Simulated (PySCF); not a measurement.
## Si under changes of volume

One of the cells (20.165 Å³/atom); the others are scaled copies at fixed shape and fractional positions:

```
Si
1.0
     0.00000    2.72185    2.72185
     2.72185    0.00000    2.72185
     2.72185    2.72185    0.00000
Si
2
Cartesian
  2.7219 2.7219 2.7219
  4.0828 4.0828 4.0828
```

| Item | Value |
| --- | --- |
| Program | PySCF 2.14.0 |
| Functional | PBEsol |
| Potentials or basis | DZVP-MOLOPT-SR/GTH-PBE (potentials made for PBE) |
| k mesh | 6 × 6 × 6 |
| Occupations | fermi-dirac, width 0.05 eV |
| Spin | no spin polarisation |

```tsv
volume (Å³/atom)	energy over the lowest point (meV/atom)	gap on the mesh (eV)
18.955	?	?
19.358	12.74	0.56
19.761	3.73	0.61
20.165	0.00	0.65
20.568	1.03	0.69
20.971	6.37	0.72
21.375	15.57	0.74
```

Q: What does the run at 18.955 Å³/atom give?

A: Energy over the lowest point 27.60 meV/atom; gap on the mesh 0.52 eV.

Worked out: A Birch-Murnaghan fit of order 3 (a polynomial in V^(-2/3)) to the other rows has its minimum at 20.27 Å³/atom with B0 = V·E''(V) = 92 GPa and B' = 4.3. It gives 27.63 meV/atom at 18.955 Å³/atom, against the run's 27.60. 

Energies are extrapolated to zero smearing.

Caveats: the potentials were made for another functional, which shifts forces and pressure; the basis of atomic orbitals isn't converged, which shifts pressures, moduli and gaps.

A mesh can miss the band edges.

Run times: 7 timed runs behind this (inputs of 2 atoms) took 70 s to 2 min of wall time each (median 81 s), on 4 threads of AMD EPYC (Zen 3). The hosts were shared with other jobs.
